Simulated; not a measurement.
The system is GdO.

```
Gd O
1.0
     0.00000    2.70000    2.70000
     2.70000    0.00000    2.70000
     2.70000    2.70000    0.00000
Gd O
1 1
Direct
  0.00000 0.00000 0.00000
  0.75000 0.75000 0.75000
```

Base run:

```yaml
Program: an electronic-structure code
Functional: PBE
Potentials_or_basis: built-in PAW
Cutoff: "420 eV (not typed: the program's choice for these potentials)"
k_mesh: 9 × 9 × 9
Occupations: fermi-dirac, width 0.05 eV
Spin: collinear spin, ferromagnetic start
Starting_moments: "[7.0, 0.0] μB"
```

Its results: band gap on the k mesh none (metal or under the smearing width); pressure -0.6 GPa; net moment 7.54 μB per cell; site moments Gd +6.83; O -0.01 μB.

Q: After a change of settings the same cell gave: band gap on the k mesh none (metal or under the smearing width); pressure 0.1 GPa; net moment 6.02 μB per cell; site moments Gd +6.70; O -0.11 μB. Which change was it?
A. moments at the start from [7.0, 0.0] to [8.5, 0.0]
B. spin from collinear spin, ferromagnetic start to collinear spin, random start; moments at the start from [7.0, 0.0] to [-5.69, 0.0]
C. functional from PBE to B3LYP; k mesh from 9 × 9 × 9 to 5 × 5 × 5

A: C.

Caveats: some runs use coarse meshes; spin-orbit coupling is left out, which moves the levels of the heavy elements; a cell with one magnetic atom can't hold antiferromagnetic order, which such compounds often take; without U or exact exchange the f levels are misplaced, which can close gaps and shift moments and volumes (some runs); the magnetic or orbital state may not be the lowest (some runs); the PAW data sets come from PBE, with cores solved anew for the run's functional, which leaves a small shift of forces and pressure (some runs); the thresholds are loose for stress (some runs).

Wall time of the runs with 2 atoms in the input: PBE single point (4 runs), 0.74 to 7.3 s each on 2 threads of AMD EPYC 9R45 (Zen 5); B3LYP single point, 60 s on 2 threads of Intel Xeon Platinum 8259CL (Skylake/Cascade Lake). Launch command: `dft run input.yaml --threads 2 --pin off --max-ram 5632MiB --backend cpu --events-out ev --progress --plain --runs-dir out`. The times give a sense of scale, and aren't a controlled comparison. The hosts were shared with other jobs. The program was a development build.
